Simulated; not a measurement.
The system is ZrHg.

```
Hg Zr
1.0
     3.14700    0.00000    0.00000
     0.00000    3.14700    0.00000
     0.00000    0.00000    4.17000
Hg Zr
1 1
Cartesian
  0.0000 0.0000 0.0000
  1.5735 1.5735 2.0850
```

Base run:

| Property | Result |
| --- | --- |
| Program | unnamed code |
| Functional | PBEsol |
| Potentials or basis | built-in PAW |
| Cutoff | 420 eV (not typed: the program's choice for these potentials) |
| k mesh | 8 × 8 × 7 |
| Occupations | fermi-dirac, width 0.05 eV |
| Spin | no spin polarisation |

Its results: band gap on the k mesh none (metal or under the smearing width); pressure -0.7 GPa.

Problem. The run is repeated on the same cell with these changes: spin from no spin polarisation to spin-orbit coupling, no magnetisation; potential files from those of the base run to others of the same set. What comes out?

Solution. Band gap on the k mesh none (metal or under the smearing width); pressure -1.7 GPa.

Caveats: the PAW data sets come from PBE, with cores solved anew for the run's functional, which leaves a small shift of forces and pressure; spin-orbit coupling is left out, which moves the levels of the heavy elements (some runs).

Wall time of the runs with 2 atoms in the input: PBEsol band structure, 2.9 s; PBEsol band structure with spin-orbit coupling, 16 s. They ran on 2 threads of Intel Xeon Platinum 8375C (Ice Lake). This isn't a like-for-like benchmark. The hosts were shared with other jobs. The program was a development build.
